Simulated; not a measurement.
# Ta in [Xe] 4f14 5d3 6s2: an all-electron calculation

What are the levels of neutral tantalum, how large are its shells, and how does its energy divide?

Program: a radial shooting solver on a logarithmic mesh, Libxc functionals. Level of theory: scalar-relativistic Kohn-Sham, r2SCAN, spin-polarised, spherical densities, finite nucleus; open shells are filled with parallel spins first. These are calculated values, not measurements, unless marked.

**What was measured.**

NIST reports: ionisation energy of Ta 7.54957 eV.

The results are compared with them further down.

### 1 What is computed

```
element            : tantalum (Z = 73)
charge             : 0
electrons          : 73
configuration      : [Xe] 4f14 5d3 6s2
nuclear rms radius : 5.3507 fm
```

Outer shells as boxes (Hund's rule):

Ta
```
[Xe] core
4f [↑↓][↑↓][↑↓][↑↓][↑↓][↑↓][↑↓]
5d [↑ ][↑ ][↑ ][  ][  ]
6s [↑↓]
```

In the logs a row gives level, spin channel, occupation and eigenvalue; Etot, Ekin, Encl (electron-nucleus), Eh (Hartree) and Exc are energies, all in hartree; err is the last residual, it the number of iterations.

### 2 Self-consistent calculation

The run's settings:

```text
Z 73
configuration [Xe] 4f14 5d3 6s2 6p0 7s0
relativity scalar-relativistic
functional r2scan,r2scan
spin polarised
nucleus finite rms 5.3507 fm
c 137.035999084
```

What it wrote:

```text
1s      1   1.0000       -2478.27313130
2s      1   1.0000        -426.72946679
2p      1   3.0000        -373.88267165
3s      1   1.0000         -98.10577436
3p      1   3.0000         -82.31186159
3d      1   5.0000         -63.84839851
4s      1   1.0000         -20.19956332
4p      1   3.0000         -14.99554527
4d      1   5.0000          -8.29934781
4f      1   7.0000          -0.91530712
5s      1   1.0000          -2.76113006
5p      1   3.0000          -1.51484875
5d      1   3.0000          -0.16287222
6s      1   1.0000          -0.22495163
6p      1   0.0000          -0.05140981
7s      1   0.0000           0.00001141
1s      2   1.0000       -2478.27363613
2s      2   1.0000        -426.72357302
2p      2   3.0000        -373.87830583
3s      2   1.0000         -98.10613676
3p      2   3.0000         -82.31178033
3d      2   5.0000         -63.84576598
4s      2   1.0000         -20.19622831
4p      2   3.0000         -14.99281709
4d      2   5.0000          -8.29586913
4f      2   7.0000          -0.90492005
5s      2   1.0000          -2.71711200
5p      2   3.0000          -1.44821908
5d      2   0.0000          -0.07558568
6s      2   1.0000          -0.17545825
6p      2   0.0000          -0.03307495
7s      2   0.0000           0.00006000
Etot -15604.005052683648
Ekin 17139.909313723234
Encl -38534.57103773216
Eh 6106.326950587902
Exc -315.6702792626237
err 3.71563795287917e-06
it 13
```

### 3 Shells

Radial moments (bohr):

```csv
level,occupation,energy (eV),<r>,outermost maximum (interpolated),90 % within,nodes
1s down,1,-67437,0.01867,0.0117,0.0340,0
1s up,1,-67437,0.01867,0.0117,0.0340,0
2s up,1,-11611.9,0.07894,0.0668,0.122,1
2s down,1,-11611.7,0.07894,0.0668,0.122,1
2p up,3,-10173.9,0.07057,0.0548,0.115,0
2p down,3,-10173.7,0.07057,0.0548,0.115,0
3s down,1,-2669.6,0.2046,0.188,0.300,2
3s up,1,-2669.6,0.2046,0.188,0.300,2
3p up,3,-2239.8,0.2047,0.186,0.306,1
3p down,3,-2239.8,0.2047,0.186,0.306,1
3d up,5,-1737.4,0.1857,0.152,0.288,0
3d down,5,-1737.3,0.1857,0.152,0.288,0
4s up,1,-549.66,0.4589,0.429,0.658,3
4s down,1,-549.57,0.4589,0.429,0.659,3
4p up,3,-408.05,0.4875,0.449,0.708,2
4p down,3,-407.98,0.4876,0.450,0.708,2
4d up,5,-225.84,0.5232,0.462,0.785,1
4d down,5,-225.74,0.5231,0.462,0.784,1
5s up,1,-75.134,1.108,0.991,1.60,4
5s down,1,-73.936,1.098,0.988,1.58,4
5p up,3,-41.221,1.302,1.13,1.91,3
5p down,3,-39.408,1.284,1.12,1.88,3
4f up,7,-24.907,0.6414,0.443,1.08,0
4f down,7,-24.624,0.6359,0.442,1.06,0
6s up,1,-6.121,3.197,2.72,4.72,5
6s down,1,-4.774,3.534,2.92,5.28,5
5d up,3,-4.432,2.185,1.58,3.53,2
5d down,0,-2.057,2.405,1.55,4.11,2
6p up,0,-1.399,4.628,3.69,7.12,4
6p down,0,-0.900,4.707,4.02,6.98,4
```

The radial density on a logarithmic grid:

```csv
r (bohr),4πr²ρ (e/bohr)
0.000809,5.196
0.00131,10.89
0.00209,21.58
0.00339,40.20
0.00547,66.69
0.00877,91.92
0.0142,98.94
0.0229,88.56
0.0370,106.8
0.0594,133.8
0.0959,103.9
0.155,121.8
0.249,73.44
0.402,72.71
0.649,41.07
1.05,15.96
1.68,5.660
2.72,1.698
4.39,0.4783
7.04,0.03084
```

Slater integrals of the outer shells (eV):

```csv
integral,shells,value
F0,"5d, 5d",11.402
F2,"5d, 5d",5.651
F4,"5d, 5d",3.641
F0,"5d, 6s",8.794
G2,"5d, 6s",2.763
F0,"5d, 4f",15.217
F2,"5d, 4f",3.195
F4,"5d, 4f",1.467
G1,"5d, 4f",1.298
G3,"5d, 4f",1.076
```

X-ray form factor f at sin θ/λ (1/Å): 0.05: 71.77, 0.15: 65.21, 0.25: 58.12, 0.4: 48.42, 0.6: 38.18, 1: 25.01, 1.5: 17.19.

### 4 Results

```
                        quantity                     value
                    total energy       -15604.0051 hartree
exchange-correlation share of it                    2.02 %
                            −T/E                    1.0984
          highest occupied level          5d up, -4.432 eV
    most extended occupied level  6s down, <r> = 3.53 bohr
 radius at density 0.001 e/bohr³                 4.89 bohr
    maxima of the radial density                         4
         ionisation energy, NIST           7.550 (exp.) eV
```

The radial density shows 4 maxima for 6 occupied principal shells; where shells overlap, one shows as a shoulder or not at all. Relativity lifts −T/E to 1.098. The top level binds by 4.432 eV, 59 % of the NIST ionisation energy of 7.550 eV; the potential of a semilocal functional falls off too fast, so its top eigenvalue is too shallow. Open shells are spherical and high-spin; term and fine-structure splittings are not resolved. Spin-orbit splitting is averaged out at the scalar-relativistic level.

The run behind this took 0.31 s on one thread (processor not recorded).
